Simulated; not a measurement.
# Li6Br3N: which structure is lowest, part 4 of 4

Aim: relax 2 candidate structures of Li6Br3N by the same steps and rank them by energy.

DFT PBEsol, scalar-relativistic, plane waves, PAW. The steps go on from the part before.

**7. Full relaxation (candidate B)**

File input.yaml:

```yaml
crystal:
  lattice:
    - [4.193531, -4.041662, 0.0]
    - [4.193531, 4.041662, 0.0]
    - [-3.818258, 0.0, 5.647158]
  atoms:
    - { symbol: Li, position: [0.14516, 0.14516, 0.855328] }
    - { symbol: Li, position: [0.677694, 0.030992, 0.774422] }
    - { symbol: Li, position: [0.969008, 0.322306, 0.225578] }
    - { symbol: Li, position: [0.030992, 0.677694, 0.774422] }
    - { symbol: Li, position: [0.322306, 0.969008, 0.225578] }
    - { symbol: Li, position: [0.85484, 0.85484, 0.144672] }
    - { symbol: Br, position: [0.767402, 0.232598, 0.5] }
    - { symbol: Br, position: [0.5, 0.5, 0.0] }
    - { symbol: Br, position: [0.232598, 0.767402, 0.5] }
    - { symbol: "N", position: [0.0, 0.0, 0.0] }
basis:
  ecutwfc: 420
kpoints:
  mp_grid: { grid: [6, 6, 6] }
hamiltonian:
  xc: pbesol
scf:
  occupations: { method: gaussian, width: 0.02 }
output:
  forces: true
  stress: true
  eigenvalues: true
relax:
  adjacent_minimum: "off"
  f_tol: 0.01
  max_steps: 80
  cell: { stress_tol: 0.05 }
```

Launch:

```console
$ dft run input.yaml --threads 1 --pin off --max-ram 2560MiB --backend cpu --events-out ev --progress --plain --runs-dir out
```

What it wrote:

```text
Warning: RAYON_NUM_THREADS=1 ignored (pool sized by the plan → 1); use --threads N
Engine: dft, aarch64-unknown-linux-gnu
Pseudopotentials: kind: paw
Pseudopotential: Li, paw, valence charge 3, recommended cutoff 420 eV (normal), Li.paw
Pseudopotential: Br, paw, valence charge 7, recommended cutoff 420 eV (normal), Br.paw
Pseudopotential: N, paw, valence charge 5, recommended cutoff 420 eV (normal), N.paw
Functional definition: PBEsol
  exchange = pbesol_x
  correlation = pbesol_c
Crystal: 10 atoms, lattice volume = 191.425 Å³
Basis set: ecut = 420 eV, 3757 PW (Γ), exchange–correlation on 80×80×96 points (8 copies of the dense FFT grid, shifted against one another)
Bands: 32, of which v1, the nominal top of the filled ones, is band 22 counted from 1 (21 counted from 0)
Symmetry: 4 space group operations
Space group: C2/m (ITA 12), of the structure as read, at distance tolerance 5.8e-5 Å
k-points: 68 of 216
Non-local potential: Li, projectors of the file, l = 0: 3, l = 1: 2, l = 2: 1
Non-local potential: Br, projectors of the file, l = 0: 2, l = 1: 2, l = 2: 2
Non-local potential: N, projectors of the file, l = 0: 2, l = 1: 2, l = 2: 1
PAW form: soft (Blöchl's): semilocal exchange-correlation on the pseudo side does not see the compensation charge
PAW frozen core: Br, regenerated for the run's functional, and the local potential with it (the file was generated under x = pbe(κ = 0.804, μ = 0.2195149727645171), c = pbe(β = 0.06672455060314922))
PAW frozen core: N, regenerated for the run's functional, and the local potential with it (the file was generated under x = pbe(κ = 0.804, μ = 0.2195149727645171), c = pbe(β = 0.06672455060314922))
PAW one-centre angular grid: Li, 110 points (default); XC on 64 Gauss nodes
PAW one-centre angular grid: Br, 110 points (default); XC on 64 Gauss nodes
PAW one-centre angular grid: N, 110 points (default); XC on 64 Gauss nodes
Initial density: superposition of atomic densities (neutral atoms: chi_scale 0, normalization atom), corrected by the library's trained network
Initial wavefunctions: pseudopotential atomic-orbital guess
Functional: x = pbesol(κ = 0.804, μ = 0.12345679012345678), c = pbesol(β = 0.046)
SCF iter   1: F=—  HF=-9816.708662 eV  |F-HF|=—  |Δ(HF+E_count)|=         —  Δρ=2.83e-3  dr2=1.79e-2  ethr=1.77e-3  ⟨swp⟩=9.4  Hψ=12694  notcnv=0  defer=1
preconditioner: auto → Resta (q_TF=auto, 2.135 Å⁻¹)  ε∞=3.0  [insulator: Δε(μ)=2.103 eV  Ē_g=10.744 eV  σ=0.020 eV  W_gap=1.00  n_scr=30 (ndim 8)  ℏωp=15.2 eV  f_vac=0.011  D(μ)=0.00/eV (n_scr^D=0)  ε∞_Penn≈3.0]
SCF iter   2: F=—  HF=-9816.704365 eV  |F-HF|=—  |Δ(HF+E_count)|=   4.30e-3  Δρ=1.47e-3  dr2=4.51e-3  ethr=4.07e-5  ⟨swp⟩=2.3  Hψ=4051  notcnv=0  defer=332
SCF iter   3: F=—  HF=-9816.703629 eV  |F-HF|=—  |Δ(HF+E_count)|=   7.36e-4  Δρ=8.19e-4  dr2=1.80e-3  ethr=1.02e-5  ⟨swp⟩=2.0  Hψ=3065  notcnv=0  defer=332
SCF iter   4: F=—  HF=-9816.703484 eV  |F-HF|=—  |Δ(HF+E_count)|=   1.45e-4  Δρ=1.84e-4  dr2=9.44e-5  ethr=4.09e-6  ⟨swp⟩=2.0  Hψ=2735  notcnv=0  defer=332
SCF iter   5: F=—  HF=-9816.703551 eV  |F-HF|=—  |Δ(HF+E_count)|=   6.64e-5  Δρ=7.92e-5  dr2=2.02e-5  ethr=2.15e-7  ⟨swp⟩=2.0  Hψ=2728  notcnv=0  defer=332
SCF iter   6: F=—  HF=-9816.703551 eV  |F-HF|=—  |Δ(HF+E_count)|=   3.52e-7  Δρ=2.34e-5  dr2=1.19e-6  ethr=4.59e-8  ⟨swp⟩=2.0  Hψ=2728  notcnv=0  defer=332
SCF iter   7: F=-9816.703552 eV  HF=-9816.703552 eV  |F-HF|=2.75e-8  |Δ(HF+E_count)|=   7.31e-7  Δρ=4.50e-6  dr2=6.40e-8  ethr=2.27e-10  ⟨swp⟩=9.7  Hψ=11091  notcnv=0
SCF 1 converged in 7 iterations: F = -9816.703552 eV  dr2 = 6.40e-8
relax step   1: F+E_penalty+E_count = -9816.70355166 eV  Δ(F+E_penalty+E_count) = +0.000e0 eV  max|allowed force component| = 1.231e-1 eV/Å  Δτ_max = 0.0000 Å  P = -1.416 GPa  Ω = 191.425 Å³  (7 SCF iters, dr2 threshold 1.00e-7 eV, accepted)
Crystal: 10 atoms, lattice volume = 183.186 Å³
Basis set: ecut = 420 eV, 3607 PW (Γ), exchange–correlation on 80×80×96 points (8 copies of the dense FFT grid, shifted against one another)
Initial density: handed on by an earlier stage of this run
Initial wavefunctions: those handed on with the density
iter 1 solved again at ethr=1.90e-4 eV; its pass at ethr=3.10e-3 eV (dr2=8.35e-2 eV) is discarded
SCF iter   1: F=—  HF=-9816.765626 eV  |F-HF|=—  |Δ(HF+E_count)|=         —  Δρ=4.47e-3  dr2=8.37e-2  ethr=1.90e-4  ⟨swp⟩=2.2  Hψ=12520  notcnv=0
preconditioner: auto → Resta (q_TF=auto, 2.151 Å⁻¹)  ε∞=3.0  [insulator: Δε(μ)=2.467 eV  Ē_g=10.905 eV  σ=0.020 eV  W_gap=1.00  n_scr=30 (ndim 8)  ℏωp=15.5 eV  f_vac=0.004  D(μ)=0.00/eV (n_scr^D=0)  ε∞_Penn≈3.0]
SCF iter   2: F=—  HF=-9816.750867 eV  |F-HF|=—  |Δ(HF+E_count)|=   1.48e-2  Δρ=1.60e-3  dr2=1.74e-2  ethr=1.90e-4  ⟨swp⟩=2.0  Hψ=2990  notcnv=0
SCF iter   3: F=—  HF=-9816.745705 eV  |F-HF|=—  |Δ(HF+E_count)|=   5.16e-3  Δρ=4.18e-4  dr2=1.29e-3  ethr=3.95e-5  ⟨swp⟩=2.4  Hψ=3061  notcnv=0
SCF iter   4: F=—  HF=-9816.745292 eV  |F-HF|=—  |Δ(HF+E_count)|=   4.13e-4  Δρ=1.30e-4  dr2=4.93e-5  ethr=2.92e-6  ⟨swp⟩=2.2  Hψ=3472  notcnv=0  defer=3
SCF iter   5: F=—  HF=-9816.745320 eV  |F-HF|=—  |Δ(HF+E_count)|=   2.78e-5  Δρ=1.98e-5  dr2=9.32e-7  ethr=1.12e-7  ⟨swp⟩=2.1  Hψ=2752  notcnv=0  defer=3
SCF iter   6: F=-9816.745321 eV  HF=-9816.745321 eV  |F-HF|=5.88e-8  |Δ(HF+E_count)|=   6.17e-7  Δρ=5.01e-6  dr2=6.41e-8  ethr=2.12e-9  ⟨swp⟩=7.6  Hψ=11348  notcnv=0
SCF 2 converged in 6 iterations: F = -9816.745321 eV  dr2 = 6.41e-8
relax step   2: F+E_penalty+E_count = -9816.74532086 eV  Δ(F+E_penalty+E_count) = -4.177e-2 eV  max|allowed force component| = 1.437e-1 eV/Å  Δτ_max = 0.0173 Å  P = -0.387 GPa  Ω = 183.186 Å³  energy of the carried Pulay correction = +3.095e-3 eV  (6 SCF iters, dr2 threshold 1.00e-6 eV, accepted)
Crystal: 10 atoms, lattice volume = 180.550 Å³
Basis set: ecut = 420 eV, 3551 PW (Γ), exchange–correlation on 80×80×96 points (8 copies of the dense FFT grid, shifted against one another)
iter 1 solved again at ethr=1.63e-4 eV; its pass at ethr=3.10e-3 eV (dr2=7.18e-2 eV) is discarded
SCF iter   1: F=—  HF=-9816.771161 eV  |F-HF|=—  |Δ(HF+E_count)|=         —  Δρ=4.66e-3  dr2=7.04e-2  ethr=1.63e-4  ⟨swp⟩=2.3  Hψ=11403  notcnv=0
preconditioner: auto → Resta (q_TF=auto, 2.156 Å⁻¹)  ε∞=3.0  [insulator: Δε(μ)=2.542 eV  Ē_g=10.970 eV  σ=0.020 eV  W_gap=1.00  n_scr=30 (ndim 8)  ℏωp=15.6 eV  f_vac=0.005  D(μ)=0.00/eV (n_scr^D=0)  ε∞_Penn≈3.0]
SCF iter   2: F=—  HF=-9816.759246 eV  |F-HF|=—  |Δ(HF+E_count)|=   1.19e-2  Δρ=1.48e-3  dr2=1.10e-2  ethr=1.60e-4  ⟨swp⟩=2.0  Hψ=3004  notcnv=0
SCF iter   3: F=—  HF=-9816.756567 eV  |F-HF|=—  |Δ(HF+E_count)|=   2.68e-3  Δρ=3.22e-4  dr2=6.69e-4  ethr=2.50e-5  ⟨swp⟩=2.0  Hψ=3055  notcnv=0
SCF iter   4: F=—  HF=-9816.756344 eV  |F-HF|=—  |Δ(HF+E_count)|=   2.23e-4  Δρ=8.20e-5  dr2=1.71e-5  ethr=1.52e-6  ⟨swp⟩=2.7  Hψ=3584  notcnv=0
iter 5 did not close the SCF: its close was put off for the readings that it lacked (scf_convergence_deferred on its scf_iter line)
SCF iter   5: F=-9816.756347 eV  HF=-9816.756346 eV  |F-HF|=2.04e-7  |Δ(HF+E_count)|=   2.38e-6  Δρ=1.28e-5  dr2=4.23e-7  ethr=3.89e-8  ⟨swp⟩=2.0  Hψ=2747  notcnv=0
SCF iter   6: F=-9816.756347 eV  HF=-9816.756347 eV  |F-HF|=1.91e-8  |Δ(HF+E_count)|=   2.70e-7  Δρ=2.81e-6  dr2=2.34e-8  ethr=9.61e-10  ⟨swp⟩=7.2  Hψ=10416  notcnv=0
SCF 3 converged in 6 iterations: F = -9816.756347 eV  dr2 = 2.34e-8
relax step   3: F+E_penalty+E_count = -9816.75634660 eV  Δ(F+E_penalty+E_count) = -1.103e-2 eV  max|allowed force component| = 4.620e-2 eV/Å  Δτ_max = 0.0578 Å  P = +0.116 GPa  Ω = 180.550 Å³  energy of the carried Pulay correction = +4.115e-3 eV  (6 SCF iters, dr2 threshold 1.00e-6 eV, accepted)
Crystal: 10 atoms, lattice volume = 181.278 Å³
Basis set: ecut = 420 eV, 3573 PW (Γ), exchange–correlation on 80×80×96 points (8 copies of the dense FFT grid, shifted against one another)
iter 1 solved again at ethr=6.47e-6 eV; its pass at ethr=3.10e-3 eV (dr2=2.85e-3 eV) is discarded
SCF iter   1: F=—  HF=-9816.758082 eV  |F-HF|=—  |Δ(HF+E_count)|=         —  Δρ=9.42e-4  dr2=2.88e-3  ethr=6.47e-6  ⟨swp⟩=3.4  Hψ=10243  notcnv=0
preconditioner: auto → Resta (q_TF=auto, 2.155 Å⁻¹)  ε∞=3.0  [insulator: Δε(μ)=2.287 eV  Ē_g=10.939 eV  σ=0.020 eV  W_gap=1.00  n_scr=30 (ndim 8)  ℏωp=15.6 eV  f_vac=0.006  D(μ)=0.00/eV (n_scr^D=0)  ε∞_Penn≈3.0]
SCF iter   2: F=—  HF=-9816.757628 eV  |F-HF|=—  |Δ(HF+E_count)|=   4.53e-4  Δρ=3.27e-4  dr2=4.77e-4  ethr=6.47e-6  ⟨swp⟩=2.0  Hψ=2414  notcnv=0
SCF iter   3: F=—  HF=-9816.757515 eV  |F-HF|=—  |Δ(HF+E_count)|=   1.14e-4  Δρ=7.22e-5  dr2=3.24e-5  ethr=1.08e-6  ⟨swp⟩=2.0  Hψ=2454  notcnv=0
SCF iter   4: F=—  HF=-9816.757531 eV  |F-HF|=—  |Δ(HF+E_count)|=   1.62e-5  Δρ=2.21e-5  dr2=1.32e-6  ethr=7.37e-8  ⟨swp⟩=2.1  Hψ=3084  notcnv=0
iter 5 did not close the SCF: its close was put off for the readings that it lacked (scf_convergence_deferred on its scf_iter line)
SCF iter   5: F=-9816.757531 eV  HF=-9816.757531 eV  |F-HF|=2.26e-9  |Δ(HF+E_count)|=   1.29e-7  Δρ=3.87e-6  dr2=4.17e-8  ethr=3.00e-9  ⟨swp⟩=2.0  Hψ=3143  notcnv=0
SCF iter   6: F=-9816.757531 eV  HF=-9816.757531 eV  |F-HF|=2.12e-9  |Δ(HF+E_count)|=   8.50e-9  Δρ=1.13e-6  dr2=2.44e-9  ethr=9.47e-11  ⟨swp⟩=3.2  Hψ=7599  notcnv=0
SCF 4 converged in 6 iterations: F = -9816.757531 eV  dr2 = 2.44e-9
relax step   4: F+E_penalty+E_count = -9816.75753102 eV  Δ(F+E_penalty+E_count) = -1.184e-3 eV  max|allowed force component| = 5.746e-3 eV/Å  Δτ_max = 0.0196 Å  P = +0.005 GPa  Ω = 181.278 Å³  energy of the carried Pulay correction = +3.832e-3 eV  (6 SCF iters, dr2 threshold 1.33e-7 eV, accepted)
Crystal: 10 atoms, lattice volume = 181.208 Å³
iter 1 solved again at ethr=4.79e-8 eV; its pass at ethr=3.10e-3 eV (dr2=2.11e-5 eV) is discarded
SCF iter   1: F=—  HF=-9816.757614 eV  |F-HF|=—  |Δ(HF+E_count)|=         —  Δρ=1.26e-4  dr2=2.46e-5  ethr=4.79e-8  ⟨swp⟩=3.0  Hψ=10340  notcnv=0
preconditioner: auto → Resta (q_TF=auto, 2.155 Å⁻¹)  ε∞=3.0  [insulator: Δε(μ)=2.327 eV  Ē_g=10.942 eV  σ=0.020 eV  W_gap=1.00  n_scr=30 (ndim 8)  ℏωp=15.6 eV  f_vac=0.006  D(μ)=0.00/eV (n_scr^D=0)  ε∞_Penn≈3.0]
SCF iter   2: F=—  HF=-9816.757624 eV  |F-HF|=—  |Δ(HF+E_count)|=   9.52e-6  Δρ=6.69e-5  dr2=7.24e-6  ethr=4.79e-8  ⟨swp⟩=1.7  Hψ=2778  notcnv=0
SCF iter   3: F=—  HF=-9816.757623 eV  |F-HF|=—  |Δ(HF+E_count)|=   9.61e-7  Δρ=6.06e-6  dr2=1.18e-7  ethr=1.64e-8  ⟨swp⟩=2.5  Hψ=3749  notcnv=0
SCF iter   4: F=—  HF=-9816.757636 eV  |F-HF|=—  |Δ(HF+E_count)|=   1.27e-5  Δρ=2.06e-6  dr2=7.79e-9  ethr=2.68e-10  ⟨swp⟩=2.0  Hψ=3044  notcnv=0
SCF iter   5: F=—  HF=-9816.757636 eV  |F-HF|=—  |Δ(HF+E_count)|=   3.83e-9  Δρ=4.41e-7  dr2=4.07e-10  ethr=1.77e-11  ⟨swp⟩=2.1  Hψ=3084  notcnv=0
SCF iter   6: F=-9816.757636 eV  HF=-9816.757636 eV  |F-HF|=1.82e-11  |Δ(HF+E_count)|=  1.24e-10  Δρ=8.98e-8  dr2=1.87e-11  ethr=1.00e-12  ⟨swp⟩=5.4  Hψ=7588  notcnv=0
SCF 5 converged in 6 iterations: F = -9816.757636 eV  dr2 = 1.87e-11
relax step   5: F+E_penalty+E_count = -9816.75763562 eV  Δ(F+E_penalty+E_count) = -1.046e-4 eV  max|allowed force component| = 2.934e-3 eV/Å  Δτ_max = 0.0020 Å  P = +0.005 GPa  Ω = 181.208 Å³  energy of the carried Pulay correction = +3.859e-3 eV  (6 SCF iters, accepted)
Basis set: ecut = 420 eV, 3573 PW (Γ), exchange–correlation on 80×80×90 points (8 copies of the dense FFT grid, shifted against one another)
Initial wavefunctions: pseudopotential atomic-orbital guess (no wavefunctions were taken with the density)
iter 1 solved again at ethr=1.44e-6 eV; its pass at ethr=3.10e-3 eV (dr2=6.34e-4 eV) is discarded
SCF iter   1: F=—  HF=-9816.754479 eV  |F-HF|=—  |Δ(HF+E_count)|=         —  Δρ=9.54e-5  dr2=2.71e-6  ethr=1.44e-6  ⟨swp⟩=3.4  Hψ=18433  notcnv=0
eigensolver tolerance schedule: the retry pair's looser diagonalisation over-reported the residual by 233.24 of it (diagonalisation noise at 0.12 of the residual, at the tolerance the schedule requests for it); recorded, not acted on — ethr = c·dr2/N_el stays at c = 1.0e-1
preconditioner: auto → Resta (q_TF=auto, 2.155 Å⁻¹)  ε∞=3.0  [insulator: Δε(μ)=2.327 eV  Ē_g=10.943 eV  σ=0.020 eV  W_gap=1.00  n_scr=30 (ndim 8)  ℏωp=15.6 eV  f_vac=0.006  D(μ)=0.00/eV (n_scr^D=0)  ε∞_Penn≈3.0]
SCF iter   2: F=—  HF=-9816.754502 eV  |F-HF|=—  |Δ(HF+E_count)|=   2.32e-5  Δρ=4.65e-5  dr2=4.43e-7  ethr=6.15e-9  ⟨swp⟩=2.1  Hψ=3409  notcnv=0
SCF iter   3: F=—  HF=-9816.754504 eV  |F-HF|=—  |Δ(HF+E_count)|=   2.14e-6  Δρ=6.88e-6  dr2=1.05e-8  ethr=1.01e-9  ⟨swp⟩=2.0  Hψ=3060  notcnv=0
SCF iter   4: F=—  HF=-9816.754504 eV  |F-HF|=—  |Δ(HF+E_count)|=   5.14e-8  Δρ=2.96e-7  dr2=1.15e-10  ethr=2.39e-11  ⟨swp⟩=2.0  Hψ=3097  notcnv=0
iter 5 did not close the SCF: its close was put off for the readings that it lacked (scf_convergence_deferred on its scf_iter line)
SCF iter   5: F=-9816.754504 eV  HF=-9816.754504 eV  |F-HF|=1.82e-12  |Δ(HF+E_count)|=  6.37e-11  Δρ=4.29e-8  dr2=6.89e-12  ethr=1.00e-12  ⟨swp⟩=1.7  Hψ=2334  notcnv=0
SCF iter   6: F=-9816.754504 eV  HF=-9816.754504 eV  |F-HF|=3.64e-12  |Δ(HF+E_count)|=  1.82e-12  Δρ=9.57e-9  dr2=2.57e-13  ethr=1.00e-12  ⟨swp⟩=3.1  Hψ=6975  notcnv=0
SCF 6 converged in 6 iterations: F = -9816.754504 eV  dr2 = 2.57e-13
relax step   6: F+E_penalty+E_count = -9816.75450434 eV  Δ(F+E_penalty+E_count) = +3.131e-3 eV  max|allowed force component| = 2.999e-3 eV/Å  Δτ_max = 0.0000 Å  P = -0.015 GPa  Ω = 181.208 Å³  stress off target by 3.70e-2 GPa  SCF on the basis re-selected at this cell (its energy is not comparable with the rows above)  (6 SCF iters)
basis re-selected at this cell: Δ(F+E_penalty+E_count) = +3.131e-3 eV, ΔP = -0.021 GPa vs the last step (what re-selecting the basis moved, of the pressure what is left beyond the Pulay correction that the steps carried, after the strain that the cell walked since its last selection, with what the two solves' SCF thresholds leave and, on support functions, any second-order correction that the steps lacked; it is no measure of the basis error at this ecutwfc). The dense FFT grid was sized anew with the basis: this SCF ran on 40×40×45 points, the steps before it on 40×40×48, so part of this shift can come from that change (see relax.cell in the input reference). This SCF's stress stands 3.70e-2 GPa from its target on what of the cell is left free (relax.cell.stress_tol is 5.00e-2 GPa) and its largest allowed force component is 3.00e-3 eV/Å (relax.f_tol is 1.00e-2 eV/Å): within both
SCF converged after 6 iterations
Free energy (F): -9816.754504 eV
Harris-Foulkes:  -9816.754504 eV  (|F-HF|=3.64e-12)
Internal energy: -9816.754504 eV  (E = F + TS)
E sigma→0 (E₀):  -9816.754504 eV
Fermi energy:    3.894903 eV
--- Per-component energies (eV) ---
  E_band       = -580.160416
  E_kinetic    = 665.423121
  E_local      = -1763.225754  (includes V_loc(G=0)·N_el)
  E_nonlocal   = 59.226393
  E_hartree    = 528.123458
  E_xc         = -910.735639
  E_vxc        = -473.951715  (∫ρ·V_xc dr)
  E_paw        = -6848.293463  (= ΣΔE_a)
  E_vpaw       = -123.879544  (= ΣTr[D̂ρ^β])
  E_aug_tail   = 0.000165  (compensation charges beyond the density's cutoff)
  E_ewald      = -1547.577696
  E_core_change = 0.304910  (= ΣΔE_core)
  E_smearing   = -0.000000  (= −TS)
  E_closure    = -0.000000  (closes the sum)
  Σ components = -9816.754504   (vs F -9816.754504, Δ=0.00e0)
--- Forces (eV/Å), atoms counted from 1 ---
  atom   1  Li    -0.00299922     0.00000000    -0.00138260
  atom   2  Li     0.00255724     0.00211176     0.00140996
  atom   3  Li    -0.00255724     0.00211176    -0.00140996
  atom   4  Li     0.00255724    -0.00211176     0.00140996
  atom   5  Li    -0.00255724    -0.00211176    -0.00140996
  atom   6  Li     0.00299922    -0.00000000     0.00138260
  atom   7  Br    -0.00000000     0.00190711     0.00000000
  atom   8  Br     0.00000000     0.00000000     0.00000000
  atom   9  Br     0.00000000    -0.00190711    -0.00000000
  atom  10  N      0.00000000     0.00000000     0.00000000
  max |Σ_I F_I| component: 4.34e-19 eV/Å
--- Stress (GPa, compression-positive) ---
        0.004074       0.000000       0.010965
        0.000000      -0.037027       0.000000
        0.010964       0.000000      -0.012860
  P = ⅓ Tr σ = -0.0153 GPa (-0.153 kbar)
--- Band table (eV; the first three rows and the last of 68) ---
  k-point 0: bands = ["-41.3502", "-41.3341", "-41.3260", "-41.3169", "-41.2052", "-41.2030", "-12.4882", "-12.1502", "-12.0067", "-7.8162", "-1.3869", "-1.2772", "-1.0017", "-0.8355", "-0.8296", "-0.7433", "-0.1650", "0.3986", "0.5282", "2.5884", "2.6158", "2.6718", "5.0587", "5.6281", "7.1419", "7.5783", "7.7427", "8.8752", "9.5307", "9.7019", "9.7922", "9.8796"]
  k-point 1: bands = ["-41.3498", "-41.3346", "-41.3264", "-41.3164", "-41.2053", "-41.2030", "-12.4714", "-12.1514", "-12.0259", "-7.8179", "-1.3546", "-1.3299", "-1.0886", "-0.8238", "-0.7204", "-0.5788", "-0.1893", "0.3245", "0.5168", "2.5139", "2.6154", "2.6455", "5.3751", "5.8027", "6.4947", "7.0189", "7.9763", "9.0204", "9.0309", "9.1171", "10.5537", "10.5593"]
  k-point 2: bands = ["-41.3490", "-41.3354", "-41.3273", "-41.3156", "-41.2054", "-41.2029", "-12.4324", "-12.1539", "-12.0695", "-7.8213", "-1.4682", "-1.2536", "-1.1048", "-0.7400", "-0.5512", "-0.3460", "-0.2963", "0.1605", "0.4830", "2.4339", "2.6172", "2.6234", "5.6327", "5.8938", "6.2054", "6.4985", "8.1861", "8.4867", "8.5952", "9.3640", "10.3635", "11.0254"]
  k-point 67: bands = ["-41.3493", "-41.3343", "-41.3256", "-41.3170", "-41.2059", "-41.2035", "-12.3193", "-12.2363", "-12.0879", "-7.8152", "-1.6337", "-1.6162", "-1.6033", "-0.8320", "-0.8127", "-0.1718", "0.2528", "0.2933", "0.5695", "2.4239", "2.6695", "2.7311", "6.9064", "7.1985", "7.7003", "8.0161", "8.7512", "8.9190", "8.9267", "9.2860", "9.4181", "9.5620"]
--- Relaxed structure (5 steps of the walk, 5 accepted, 1 SCFs on fresh bases) ---
  F+E_penalty+E_count = -9816.75450434 eV   max|allowed force component| = 2.999e-3 eV/Å   (the final SCF, on the basis selected at the relaxed cell)
  cell:  # Å, volume = 181.2076 Å³
    - [4.1411635217081715, -3.9351866010508036, 0.025374346482021873]
    - [4.1411635217081715, 3.9351866010508036, 0.025374346482021845]
    - [-3.7364068138138666, -2.448211616986364e-17, 5.536900350740161]
  atoms:
    - { symbol: Li, position: [0.14522444216332667, 0.14522444216332667, 0.8557304033946151] }
    - { symbol: Li, position: [0.6774320412277645, 0.03191109713347451, 0.7756443998696081] }
    - { symbol: Li, position: [0.9680889028665256, 0.3225679587722356, 0.22435560013039185] }
    - { symbol: Li, position: [0.03191109713347451, 0.6774320412277645, 0.7756443998696081] }
    - { symbol: Li, position: [0.32256795877223554, 0.9680889028665255, 0.22435560013039182] }
    - { symbol: Li, position: [0.8547755578366732, 0.8547755578366732, 0.14426959660538496] }
    - { symbol: Br, position: [0.7647764358098561, 0.23522356419014392, 0.5000000000000001] }
    - { symbol: Br, position: [0.5, 0.5, 0.0] }
    - { symbol: Br, position: [0.23522356419014392, 0.7647764358098561, 0.5000000000000001] }
    - { symbol: N, position: [1.3919230528834878e-20, 1.794307828930633e-20, -1.9199076287320484e-21] }
```

Run time: 1.9 min. Hardware: 1 thread of Arm Neoverse V2, shared host; peak memory 0.62 GiB.

Relaxation path:

| step | E - E(step 1) (eV/cell) | largest force component (eV/Å) | pressure (GPa) | volume (Å³) |
| --- | --- | --- | --- | --- |
| 1 | 0.0000 | 0.1231 | -1.42 | 191.43 |
| 2 | -0.0418 | 0.1437 | -0.39 | 183.19 |
| 3 | -0.0528 | 0.0462 | 0.12 | 180.55 |
| 4 | -0.0540 | 0.0057 | 0.00 | 181.28 |
| 5 | -0.0541 | 0.0029 | 0.01 | 181.21 |
| 6 | -0.0510 | 0.0030 | -0.02 | 181.21 |

Step 1 is the start. Step 6 repeats the geometry before it on a plane-wave basis chosen anew for that cell, so its energy need not be comparable with the rows above.

Lengths and angles in the start's conventional setting:

|  | before | after | change |
| --- | --- | --- | --- |
| a (Å) | 8.387 | 8.282 | -1.2 % |
| b (Å) | 8.083 | 7.870 | -2.6 % |
| c (Å) | 6.817 | 6.680 | -2.0 % |
| β (°) | 124.06 | 123.66 | -0.3 % |
| volume (Å³/atom) | 19.14 | 18.12 | -5.3 % |
| shortest distance (Å) | 1.947 | 1.908 | -2.0 % |
| space group (0.01 Å) | C2/m | C2/m | same |

The run keeps the 4 symmetry operations of the start, so it could not have lowered the symmetry.

**8. Results**

What follows sums up all 4 parts.

Formation energies count from the elements, computed with the same settings in runs not shown here.

```
candidate                                                           start  space group at the end  atoms  volume (Å³/atom)  energy above the lowest (meV/atom)  gap on the mesh (eV)  formation energy (eV/atom)
        B  structure listed in a database for this formula (C2/m, No. 12)                    C2/m     10             18.12                                 0.0                  2.33                      -1.088
        A            structure reported for this formula (Fm-3m, No. 225)                   Fm-3m     10             17.52                                27.3                  2.19                      -1.061
```

B (C2/m) is lowest, 27 meV/atom under A. Other structures, not tried here, may lie lower. With -1.09 eV/atom the lowest lies under the elements, which doesn't yet make it stable against other compounds of them. Where forces pass 15 eV/Å atoms stand far too close, the PAW spheres overlap strongly and those numbers are rough.

These are semilocal Kohn-Sham gaps, which aren't the measured quantity. Such gaps usually fall short of the measured ones.
